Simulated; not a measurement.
# HfO2: a point defect seen from the nuclei (Hf vacancy), part 2 of 4

Aim: the field gradients and hyperfine parameters at and around a point defect: Hf vacancy in HfO2, cell charge -3. The cell is a supercell built from a computed entry of the Materials Project. Planned: a single point, then a relaxation, then a check of total_charge with ecutrho_ratio with n_extra_bands.

DFT, PBE, plane-wave PAW, default files, scalar-relativistic, as far as a step names no other.

**3. Ions relaxed**

input.yaml reads:

```yaml
crystal:
  lattice:
    - [0.0, 5.03215922, 5.03215922]
    - [5.03215922, 0.0, 5.03215922]
    - [5.03215922, 5.03215922, 0.0]
  atoms:
    - { symbol: Hf, position: [0.0, 0.0, 0.5] }
    - { symbol: Hf, position: [0.0, 0.5, 0.0] }
    - { symbol: Hf, position: [0.0, 0.5, 0.5] }
    - { symbol: Hf, position: [0.5, 0.0, 0.0] }
    - { symbol: Hf, position: [0.5, 0.0, 0.5] }
    - { symbol: Hf, position: [0.5, 0.5, 0.0] }
    - { symbol: Hf, position: [0.5, 0.5, 0.5] }
    - { symbol: O, position: [0.375, 0.375, 0.375] }
    - { symbol: O, position: [0.375, 0.375, 0.875] }
    - { symbol: O, position: [0.375, 0.875, 0.375] }
    - { symbol: O, position: [0.375, 0.875, 0.875], spin: 0.5 }
    - { symbol: O, position: [0.875, 0.375, 0.375] }
    - { symbol: O, position: [0.875, 0.375, 0.875], spin: 0.5 }
    - { symbol: O, position: [0.875, 0.875, 0.375], spin: 0.5 }
    - { symbol: O, position: [0.875, 0.875, 0.875], spin: 0.5 }
    - { symbol: O, position: [0.125, 0.125, 0.125], spin: 0.5 }
    - { symbol: O, position: [0.125, 0.125, 0.625], spin: 0.5 }
    - { symbol: O, position: [0.125, 0.625, 0.125], spin: 0.5 }
    - { symbol: O, position: [0.125, 0.625, 0.625] }
    - { symbol: O, position: [0.625, 0.125, 0.125], spin: 0.5 }
    - { symbol: O, position: [0.625, 0.125, 0.625] }
    - { symbol: O, position: [0.625, 0.625, 0.125] }
    - { symbol: O, position: [0.625, 0.625, 0.625] }
magnetization:
  spin_polarized: true
total_charge: -3
kpoints:
  mp_grid: { grid: [3, 3, 3] }
scf:
  occupations: { method: fermi_dirac, width: 0.01 }
hamiltonian:
  xc: pbe
  pseudopotentials: { kind: paw }
output:
  forces: true
  stress: true
  populations: true
  efg:
    quadrupole_moments_barn: { Hf: 3.365, O: -0.02558 }
    contact_densities: true
relax:
  f_tol: 0.03
  max_steps: 40
```

The run is started by

```
dft run input.yaml --threads 1 --pin off --max-ram 3072MiB --backend cpu --events-out ev --progress --plain --runs-dir out
```

Log:

```text
Warning: output.stress: scf.convergence.dr2_threshold = 1e-7 eV (the SCF's general default) is looser than the 2.3e-9 eV advised for a printed stress (1e-10 eV for each atom of the cell: 23). What an SCF threshold leaves in a stress goes as its square root, and in the free energy as the threshold itself, and one threshold admits the most on a small cell: of the crystals measured, under no hybrid functional and no lock of the moments, on runs that ended without the residual-converged pass, on stresses that held no estimate of that error, the worst erred by over 100 MPa in a component at 1e-7 eV an atom and by under 5 at 1e-10. Every solve of this run answers to scf.convergence.dr2_threshold, and the tensor of one is reported: a single SCF on the reported geometry and on this run's grids (its basis.xc_grid and basis.ecutrho_ratio typed), with scf.convergence.dr2_threshold at 2.3e-9 eV or tighter, prints it and tightens no other solve. Else set scf.convergence.dr2_threshold to 2.3e-9 eV or tighter. The threshold is an SCF's pass mark: one that does not reach it within its budget of iterations ends unconverged, or closes short of it on a stop that the run arms, and scf.convergence.dr2_threshold's page says what that costs each kind of run
Warning: RAYON_NUM_THREADS=1 ignored (pool sized by the plan → 1); use --threads N
Hf: output.efg is read without spin–orbit coupling, which moves field gradients at and beside such atoms by some per cent and up to a factor of two; PAW files take it under magnetization.noncollinear and magnetization.spin_orbit
Engine: dft, x86_64-unknown-linux-gnu
Pseudopotentials: kind: paw
Pseudopotential: Hf, paw, valence charge 26, recommended cutoff 420 eV (normal), Hf.paw
Pseudopotential: O, paw, valence charge 6, recommended cutoff 420 eV (normal), O.paw
Functional definition: PBE
  parameter kappa = 0.804
  parameter beta = 0.06672455060314922
  exchange = pbe_x(kappa = kappa, mu = beta*pi^2/3)
  correlation = pbe_c(beta = beta)
Crystal: 23 atoms, lattice volume = 254.855 Å³
Basis set: ecut = 420 eV, 4957 PW (Γ), exchange–correlation on 96×96×96 points (8 copies of the dense FFT grid, shifted against one another)
Bands: 171, of which v1, the nominal top of the filled ones, is band 141 counted from 1 (140 counted from 0)
Symmetry: 48 space group operations
Space group: Fm-3m (ITA 225), of the structure as read, at distance tolerance 6.3e-5 Å
Magnetic group: BNS 225.116 (UNI 1618), of the structure as read, at distance tolerance 6.3e-5 Å
k-points: 4 of 27
Non-local potential: Hf, projectors of the file, l = 0: 3, l = 1: 2, l = 2: 2, l = 3: 3
Non-local potential: O, projectors of the file, l = 0: 2, l = 1: 2, l = 2: 1
PAW form: soft (Blöchl's): semilocal exchange-correlation on the pseudo side does not see the compensation charge
PAW one-centre angular grid: Hf, 590 points (default); XC on 64 Gauss nodes
PAW one-centre angular grid: O, 110 points (default); XC on 64 Gauss nodes
Initial density: superposition of atomic densities (chi_scale 0.1, normalization cell, long waves kept (reshape's long-wave potential 0.17 eV rms))
Starting moments: Σ|m| = 4 μB on 8 of 23 sites
Initial wavefunctions: pseudopotential atomic-orbital guess
Functional: x = pbe(κ = 0.804, μ = 0.2195149727645171), c = pbe(β = 0.06672455060314922)
SCF iter   1: F=—  HF=-119102.664975 eV  |F-HF|=—  |Δ(HF+E_count)|=         —  Δρ=5.44e-2 (↑5.44e-2 ↓3.95e-2)  dr2=2.02e1  dr2_m=5.25e-1  M=1.000 μB ∫|m|=2.134 μB  β_m=0.30  ethr=3.10e-3  ⟨swp⟩=6.0  Hψ=4205  notcnv=0  defer=82
Mixer restart at iter 1: flushing history
preconditioner: auto → Kerker (q_TF=auto, 2.773 Å⁻¹)  [metal: Δε(μ)=0.014 eV  Ē_g=18.058 eV  σ=0.010 eV  W_gap=0.34  n_scr=88 (ndim 8)  ℏωp=38.0 eV  f_vac=0.024  D(μ)=28.45/eV (n_scr^D=386)]
spin=Collinear: Kerker preconditioning applied to the charge; magnetization (m = ρ↑ − ρ↓) channel mixes plain (no charge-response kernel on spin).
SCF iter   2: F=—  HF=-119100.008404 eV  |F-HF|=—  |Δ(HF+E_count)|=    2.66e0  Δρ=3.11e-2 (↑3.11e-2 ↓2.49e-2)  dr2=6.91e0  dr2_m=3.18e-1  M=1.000 μB ∫|m|=1.819 μB  β_m=0.46  ethr=3.10e-3  ⟨swp⟩=2.0  Hψ=1731  notcnv=0  defer=174
SCF iter   3: F=—  HF=-119106.423556 eV  |F-HF|=—  |Δ(HF+E_count)|=    6.42e0  Δρ=1.69e-2 (↑1.10e-2 ↓1.69e-2)  dr2=1.75e0  dr2_m=8.31e-2  M=0.979 μB ∫|m|=1.404 μB  β_m=0.73  ethr=2.46e-3  ⟨swp⟩=2.0  Hψ=1676  notcnv=0  defer=189
SCF iter   4: F=—  HF=-119110.698107 eV  |F-HF|=—  |Δ(HF+E_count)|=    4.27e0  Δρ=8.06e-3 (↑6.44e-3 ↓8.06e-3)  dr2=4.11e-1  dr2_m=3.87e-2  M=0.593 μB ∫|m|=0.855 μB  β_m=0.62  ethr=6.23e-4  ⟨swp⟩=2.5  Hψ=2477  notcnv=0  defer=189
SCF iter   5: F=—  HF=-119110.414497 eV  |F-HF|=—  |Δ(HF+E_count)|=   2.84e-1  Δρ=4.82e-3 (↑4.82e-3 ↓4.35e-3)  dr2=1.37e-1  dr2_m=1.67e-2  M=0.482 μB ∫|m|=0.662 μB  β_m=0.81  ethr=1.46e-4  ⟨swp⟩=2.0  Hψ=2430  notcnv=0  defer=189
SCF iter   6: F=—  HF=-119110.508999 eV  |F-HF|=—  |Δ(HF+E_count)|=         —  Δρ=2.25e-3 (↑1.48e-3 ↓2.25e-3)  dr2=1.77e-2  dr2_m=3.80e-3  M=0.481 μB ∫|m|=0.529 μB  β_m=0.81  ethr=4.88e-5  ⟨swp⟩=2.8  Hψ=2265  notcnv=0  defer=189
Mixer restart at iter 6: flushing history
SCF iter   7: F=—  HF=-119110.518698 eV  |F-HF|=—  |Δ(HF+E_count)|=   9.70e-3  Δρ=7.52e-4 (↑6.54e-4 ↓7.52e-4)  dr2=4.69e-3  dr2_m=2.67e-4  M=0.481 μB ∫|m|=0.539 μB  β_m=0.81  ethr=6.30e-6  ⟨swp⟩=2.0  Hψ=2333  notcnv=0  defer=190
SCF iter   8: F=—  HF=-119110.519446 eV  |F-HF|=—  |Δ(HF+E_count)|=   7.48e-4  Δρ=4.31e-4 (↑3.81e-4 ↓4.31e-4)  dr2=2.93e-3  dr2_m=4.04e-5  M=0.481 μB ∫|m|=0.543 μB  β_m=0.73  ethr=1.67e-6  ⟨swp⟩=2.2  Hψ=2550  notcnv=0  defer=190
SCF iter   9: F=—  HF=-119110.519500 eV  |F-HF|=—  |Δ(HF+E_count)|=   5.39e-5  Δρ=2.21e-4 (↑1.95e-4 ↓2.21e-4)  dr2=8.53e-4  dr2_m=3.60e-6  M=0.481 μB ∫|m|=0.546 μB  β_m=0.80  ethr=1.04e-6  ⟨swp⟩=2.0  Hψ=2538  notcnv=0  defer=190
SCF iter  10: F=—  HF=-119110.519863 eV  |F-HF|=—  |Δ(HF+E_count)|=   3.63e-4  Δρ=1.41e-4 (↑1.21e-4 ↓1.41e-4)  dr2=2.76e-4  dr2_m=2.88e-6  M=0.481 μB ∫|m|=0.546 μB  β_m=0.89  ethr=3.03e-7  ⟨swp⟩=2.0  Hψ=2233  notcnv=0  defer=190
SCF iter  11: F=—  HF=-119110.519936 eV  |F-HF|=—  |Δ(HF+E_count)|=   7.25e-5  Δρ=4.86e-5 (↑4.86e-5 ↓4.61e-5)  dr2=4.00e-5  dr2_m=8.03e-8  M=0.481 μB ∫|m|=0.545 μB  β_m=0.95  ethr=9.82e-8  ⟨swp⟩=2.0  Hψ=2204  notcnv=0  defer=190
SCF iter  12: F=-119110.519955 eV  HF=-119110.519960 eV  |F-HF|=5.61e-6  |Δ(HF+E_count)|=   2.46e-5  Δρ=1.77e-5 (↑1.58e-5 ↓1.77e-5)  dr2=8.96e-6  dr2_m=1.45e-8  M=0.481 μB ∫|m|=0.545 μB  ethr=8.01e-9  ⟨swp⟩=2.5  Hψ=4849  notcnv=0
SCF 1 converged in 12 iterations: F = -119110.519955 eV  dr2 = 8.96e-6
relax step   1: F+E_penalty+E_count = -119110.51995480 eV  Δ(F+E_penalty+E_count) = +0.000e0 eV  max|allowed force component| = 1.123e0 eV/Å  Δτ_max = 0.0000 Å  (12 SCF iters, dr2 threshold 2.25e-5 eV, accepted)
[... 19 lines left out ...]
relax step   2: F+E_penalty+E_count = -119111.95810224 eV  Δ(F+E_penalty+E_count) = -1.438e0 eV  max|allowed force component| = 2.212e-1 eV/Å  Δτ_max = 0.1950 Å  (10 SCF iters, dr2 threshold 7.88e-5 eV, accepted)
[... 15 lines left out ...]
relax step   3: F+E_penalty+E_count = -119112.01175308 eV  Δ(F+E_penalty+E_count) = -5.365e-2 eV  max|allowed force component| = 3.899e-2 eV/Å  Δτ_max = 0.0271 Å  (9 SCF iters, dr2 threshold 3.06e-6 eV, accepted)
[... 13 lines left out ...]
relax step   4: F+E_penalty+E_count = -119112.01239927 eV  Δ(F+E_penalty+E_count) = -6.462e-4 eV  max|allowed force component| = 2.528e-3 eV/Å  Δτ_max = 0.0023 Å  (8 SCF iters, accepted)
NSCF: frozen V_eff on 4 k-points
the band table was solved once a step of the walk had ended and its energy, with any forces and stress, was formed, with the checks that follow a solve (5577 applications of the Hamiltonian). They found nothing against the state; the energy, forces and stress were not computed again (output.eigenvalues in the input reference)
SCF converged after 8 iterations
Magnetization: 0.2936 μB (140.6468 up, 140.3532 down)
Absolute magnetization: 0.3334 μB (∫|ρ↑−ρ↓|, with the PAW one-centre terms)
Spin contamination: 0.0048 ħ² per cell (⟨S²⟩ above its minimum at these occupations)
Per-site moments (μB) at R_I (Å): [(-0.0009711474614480164, 0.8782512280245458), (-0.0009711474614487074, 0.8782512280245458), (-0.0009711474614486542, 0.8782512280245457), (-0.000971147461448186, 0.8782512280245458), (-0.000971147461448138, 0.8782512280245457), (-0.0009711474614485396, 0.8782512280245455), (0.0005665101283827219, 0.8733081345082402), (0.013444773166519774, 0.8733081345082405), (0.013444773166519819, 0.8733081345082404), (0.013444773166519776, 0.8733081345082404), (0.023036092602421378, 0.8782512280245455), (0.013444773166519843, 0.8733081345082404), (0.02303609260242126, 0.8782512280245455), (0.02303609260242144, 0.8782512280245458), (0.023036092602421444, 0.8782512280245458), (0.023036092602421447, 0.8782512280245458), (0.023036092602421433, 0.8782512280245457), (0.02303609260242129, 0.8782512280245457), (0.013444773166519822, 0.8733081345082402), (0.023036092602421364, 0.8782512280245457), (0.013444773166519756, 0.8733081345082402), (0.013444773166519805, 0.8733081345082402), (0.01344477316651978, 0.873308134508241)]
Free energy (F): -119112.012399 eV
Harris-Foulkes:  -119112.012399 eV  (|F-HF|=6.75e-9)
Internal energy: -119112.008489 eV  (E = F + TS)
E sigma→0 (E₀):  -119112.010444 eV
Entropy (-TS):   -0.003910 eV (-0.170 meV/atom)
Fermi energy:    14.207967 eV
--- Per-component energies (eV) ---
[... 15 lines left out ...]
--- Forces (eV/Å), atoms counted from 1 ---
  atom   1  Hf     0.00000000    -0.00000000     0.00000000
  atom   2  Hf     0.00000000     0.00000000    -0.00000000
  atom   3  Hf     0.00000000    -0.00000000     0.00000000
  atom   4  Hf     0.00000000    -0.00000000     0.00000000
  atom   5  Hf     0.00000000    -0.00000000     0.00000000
  atom   6  Hf     0.00000000    -0.00000000     0.00000000
[... 17 lines left out ...]
  max |Σ_I F_I| component: 6.07e-18 eV/Å
--- Stress (GPa, compression-positive) ---
        5.523554       0.000000       0.000000
       -0.000000       5.523554      -0.000000
        0.000000      -0.000000       5.523554
  P = ⅓ Tr σ = 5.5236 GPa (55.236 kbar)
--- PAW observables at the nuclei: V_zz in 10²¹ V/m², potentials from the cell's mean, atoms counted from 1 ---
  atom   1  Hf V_zz =   +17.150482   η = 0.1191   by run symmetry: allowed   C_q = +1395.4548 MHz
            electrostatic potential = -14179.036561 V   contact ρ = 7528583.915868 e/Å³   contact ρ_s (e/Å³): all electrons -0.088265, valence -0.086350
  atom   2  Hf V_zz =   +17.150482   η = 0.1191   by run symmetry: allowed   C_q = +1395.4548 MHz
            electrostatic potential = -14179.036561 V   contact ρ = 7528583.915868 e/Å³   contact ρ_s (e/Å³): all electrons -0.088265, valence -0.086350
  atom   3  Hf V_zz =   +17.150482   η = 0.1191   by run symmetry: allowed   C_q = +1395.4548 MHz
            electrostatic potential = -14179.036561 V   contact ρ = 7528583.915868 e/Å³   contact ρ_s (e/Å³): all electrons -0.088265, valence -0.086350
  atom   4  Hf V_zz =   +17.150482   η = 0.1191   by run symmetry: allowed   C_q = +1395.4548 MHz
            electrostatic potential = -14179.036561 V   contact ρ = 7528583.915868 e/Å³   contact ρ_s (e/Å³): all electrons -0.088265, valence -0.086350
  atom   5  Hf V_zz =   +17.150482   η = 0.1191   by run symmetry: allowed   C_q = +1395.4548 MHz
            electrostatic potential = -14179.036561 V   contact ρ = 7528583.915868 e/Å³   contact ρ_s (e/Å³): all electrons -0.088265, valence -0.086350
  atom   6  Hf V_zz =   +17.150482   η = 0.1191   by run symmetry: allowed   C_q = +1395.4548 MHz
            electrostatic potential = -14179.036561 V   contact ρ = 7528583.915868 e/Å³   contact ρ_s (e/Å³): all electrons -0.088265, valence -0.086350
  atom   7  Hf V_zz =    -0.000000   η = 0.0000   by run symmetry: forbidden   C_q = -0.0000 MHz
            electrostatic potential = -14179.303273 V   contact ρ = 7528605.012924 e/Å³   contact ρ_s (e/Å³): all electrons -0.172334, valence -0.164502
  atom   8  O  V_zz =    -1.027965   η = 0.0000   by run symmetry: allowed   C_q = +0.6358 MHz
            electrostatic potential = -630.061927 V   contact ρ = 2156.513515 e/Å³   contact ρ_s (e/Å³): all electrons +0.016084, valence +0.035847
  atom   9  O  V_zz =    -1.027965   η = 0.0000   by run symmetry: allowed   C_q = +0.6358 MHz
            electrostatic potential = -630.061927 V   contact ρ = 2156.513515 e/Å³   contact ρ_s (e/Å³): all electrons +0.016084, valence +0.035847
  atom  10  O  V_zz =    -1.027965   η = 0.0000   by run symmetry: allowed   C_q = +0.6358 MHz
            electrostatic potential = -630.061927 V   contact ρ = 2156.513515 e/Å³   contact ρ_s (e/Å³): all electrons +0.016084, valence +0.035847
  atom  11  O  V_zz =    -0.620181   η = 0.0000   by run symmetry: allowed   C_q = +0.3836 MHz
            electrostatic potential = -630.553957 V   contact ρ = 2157.086752 e/Å³   contact ρ_s (e/Å³): all electrons +0.022814, valence +0.055614
  atom  12  O  V_zz =    -1.027965   η = 0.0000   by run symmetry: allowed   C_q = +0.6358 MHz
            electrostatic potential = -630.061927 V   contact ρ = 2156.513515 e/Å³   contact ρ_s (e/Å³): all electrons +0.016084, valence +0.035847
  atom  13  O  V_zz =    -0.620181   η = 0.0000   by run symmetry: allowed   C_q = +0.3836 MHz
            electrostatic potential = -630.553957 V   contact ρ = 2157.086752 e/Å³   contact ρ_s (e/Å³): all electrons +0.022814, valence +0.055614
  atom  14  O  V_zz =    -0.620181   η = 0.0000   by run symmetry: allowed   C_q = +0.3836 MHz
            electrostatic potential = -630.553957 V   contact ρ = 2157.086752 e/Å³   contact ρ_s (e/Å³): all electrons +0.022814, valence +0.055614
  atom  15  O  V_zz =    -0.620181   η = 0.0000   by run symmetry: allowed   C_q = +0.3836 MHz
            electrostatic potential = -630.553957 V   contact ρ = 2157.086752 e/Å³   contact ρ_s (e/Å³): all electrons +0.022814, valence +0.055614
  atom  16  O  V_zz =    -0.620181   η = 0.0000   by run symmetry: allowed   C_q = +0.3836 MHz
            electrostatic potential = -630.553957 V   contact ρ = 2157.086752 e/Å³   contact ρ_s (e/Å³): all electrons +0.022814, valence +0.055614
  atom  17  O  V_zz =    -0.620181   η = 0.0000   by run symmetry: allowed   C_q = +0.3836 MHz
            electrostatic potential = -630.553957 V   contact ρ = 2157.086752 e/Å³   contact ρ_s (e/Å³): all electrons +0.022814, valence +0.055614
  atom  18  O  V_zz =    -0.620181   η = 0.0000   by run symmetry: allowed   C_q = +0.3836 MHz
            electrostatic potential = -630.553957 V   contact ρ = 2157.086752 e/Å³   contact ρ_s (e/Å³): all electrons +0.022814, valence +0.055614
  atom  19  O  V_zz =    -1.027965   η = 0.0000   by run symmetry: allowed   C_q = +0.6358 MHz
            electrostatic potential = -630.061927 V   contact ρ = 2156.513515 e/Å³   contact ρ_s (e/Å³): all electrons +0.016084, valence +0.035847
  atom  20  O  V_zz =    -0.620181   η = 0.0000   by run symmetry: allowed   C_q = +0.3836 MHz
            electrostatic potential = -630.553957 V   contact ρ = 2157.086752 e/Å³   contact ρ_s (e/Å³): all electrons +0.022814, valence +0.055614
  atom  21  O  V_zz =    -1.027965   η = 0.0000   by run symmetry: allowed   C_q = +0.6358 MHz
            electrostatic potential = -630.061927 V   contact ρ = 2156.513515 e/Å³   contact ρ_s (e/Å³): all electrons +0.016084, valence +0.035847
  atom  22  O  V_zz =    -1.027965   η = 0.0000   by run symmetry: allowed   C_q = +0.6358 MHz
            electrostatic potential = -630.061927 V   contact ρ = 2156.513515 e/Å³   contact ρ_s (e/Å³): all electrons +0.016084, valence +0.035847
  atom  23  O  V_zz =    -1.027965   η = 0.0000   by run symmetry: allowed   C_q = +0.6358 MHz
            electrostatic potential = -630.061927 V   contact ρ = 2156.513515 e/Å³   contact ρ_s (e/Å³): all electrons +0.016084, valence +0.035847
--- Band table (eV; the first three rows and the last of 8) ---
  k-point 0 ↑: bands = ["-46.6943", "-46.6828", "-46.6828", "-46.6828", "-46.6773", "-46.6773", "-46.5408", "-15.8194", "-15.8194", "-15.8194", "-15.7562", "-15.6298", "-15.6298", "-15.6298", "-15.4388", "-15.4388", "-15.4388", "-15.3266", "-15.3266", "-15.3266", "-15.3000", "-15.3000", "-15.3000", "-15.2755", "-15.2755", "-15.2598", "-15.2598", "-15.2598", "-4.8126", "-3.5411", "-3.5411", "-3.5411", "-2.8400", "-2.6555", "-2.6555", "-2.6555", "-2.5860", "-2.5860", "-2.5860", "-2.3610", "-1.7622", "-1.7622", "-1.7622", "-1.4234", "3.4805", "3.4805", "3.4805", "3.4811", "3.4811", "3.4811", "3.4871", "3.4871", "3.4957", "3.4957", "3.4957", "3.4963", "3.4963", "3.4965", "3.4965", "3.4965", "3.5015", "3.5015", "3.5015", "3.5097", "3.5097", "3.5097", "3.5250", "3.5250", "3.5250", "3.5335", "3.5335", "3.5335", "3.5355", "3.5363", "3.5363", "3.5363", "3.5428", "3.5428", "3.5476", "3.5643", "3.5643", "3.5643", "3.6050", "3.6050", "3.6050", "3.6389", "3.7047", "3.7047", "3.7047", "3.7068", "3.7068", "3.7068", "3.8318", "7.5614", "7.5614", "7.9359", "8.5415", "8.5415", "8.5415", "9.5297", "9.5297", "9.5297", "10.3557", "10.3557", "10.6350", "10.6350", "10.6350", "10.7491", "10.7491", "10.7491", "10.8716", "10.8716", "10.8716", "11.0665", "11.0665", "11.0665", "11.6247", "11.6593", "11.6593", "11.6593", "11.7666", "12.2430", "12.2430", "12.5411", "12.5411", "12.5411", "12.8201", "12.8201", "12.8201", "12.9030", "12.9030", "12.9030", "13.4603", "13.4603", "13.4603", "13.8743", "13.8743", "13.8743", "14.3190", "14.3190", "14.6077", "18.0779", "18.0779", "18.4118", "18.4118", "18.8257", "18.8257", "18.8257", "19.0927", "19.3439", "19.3439", "19.3938", "19.3938", "19.3938", "19.7814", "20.6444", "21.0611", "21.0611", "21.0611", "21.5636", "22.0400", "22.0400", "22.0400", "22.4441", "22.4441", "22.4441", "23.4609", "23.4609", "23.4609", "23.8003", "23.8003"]
[... 3 lines left out ...]
--- Relaxed structure (4 steps of the walk, 4 accepted, 0 SCFs on fresh bases) ---
  F+E_penalty+E_count = -119112.01239927 eV   max|allowed force component| = 2.528e-3 eV/Å
  atoms:
[... 23 lines left out ...]
--- Löwdin populations: 23 sites ---
  site symbol       q [e]    m [muB]
[... 23 lines left out ...]
  spilling = 0.002838 (of n_electrons = 281.000000)
```

Run time: 79 s. Hardware: 1 thread of an x86-64 CPU, shared host; peak memory 0.97 GiB.

Relaxation path:

```
step  energy change (eV)  largest force component (eV/Å)
   1              0.0000                           1.123
   2             -1.4381                           0.221
   3             -1.4918                           0.039
   4             -1.4924                           0.003
```

Atom 16 and its like (O) moved farthest, 0.167 Å; the mean move was 0.080 Å.

The run ends with no gap over 0.1 eV on the mesh, largest force 0.004 eV/Å, pressure 5.5 GPa, net moment 0.29 μB.

Beside the values of step 2 (V_zz in 10²¹ V/m²):

```
site          atoms  V_zz, PBE  V_zz, PBE relaxed  η, PBE  η, PBE relaxed  m, PBE (μB)  m, PBE relaxed (μB)
 O11  11, 13, 14, …       0.21              -0.62    0.00            0.00         0.05                 0.02
 Hf1     1, 2, 3, …      10.16              17.15    0.92            0.12         0.00                 0.00
  O8    8, 9, 10, …       0.36              -1.03    0.00            0.00         0.01                 0.01
 Hf7              7       0.00               0.00       –               –         0.00                 0.00
```

Site by site (atoms counted from 1):

```
site              atoms  distance from the defect (Å)  V_zz (10²¹ V/m²)     η     C_Q (MHz)
 O11  11, 13, 14, 15, …                          2.35             -0.62  0.00   0.384 (¹⁷O)
 Hf1      1, 2, 3, 4, …                          3.56             17.15  0.12  1395 (¹⁷⁷Hf)
  O8    8, 9, 10, 12, …                          4.18             -1.03  0.00   0.636 (¹⁷O)
 Hf7                  7                          5.03              0.00     –     0 (¹⁷⁷Hf)
```

Direction of the V_zz axis (Cartesian unit vector):

```
site  atom      x     y     z
 Hf1     1  -0.71  0.71  0.00
  O8     8   0.58  0.58  0.58
 O11    11  -0.58  0.58  0.58
```

The sizes of the gradients above 0.15 moved by over a factor of two in the median, over a factor of two at the site that moves most (small gradients counted from 0.15; O11, 0.21 to -0.62), with a change of sign at O11, O8.

(Part 2 of 4 ends here.)
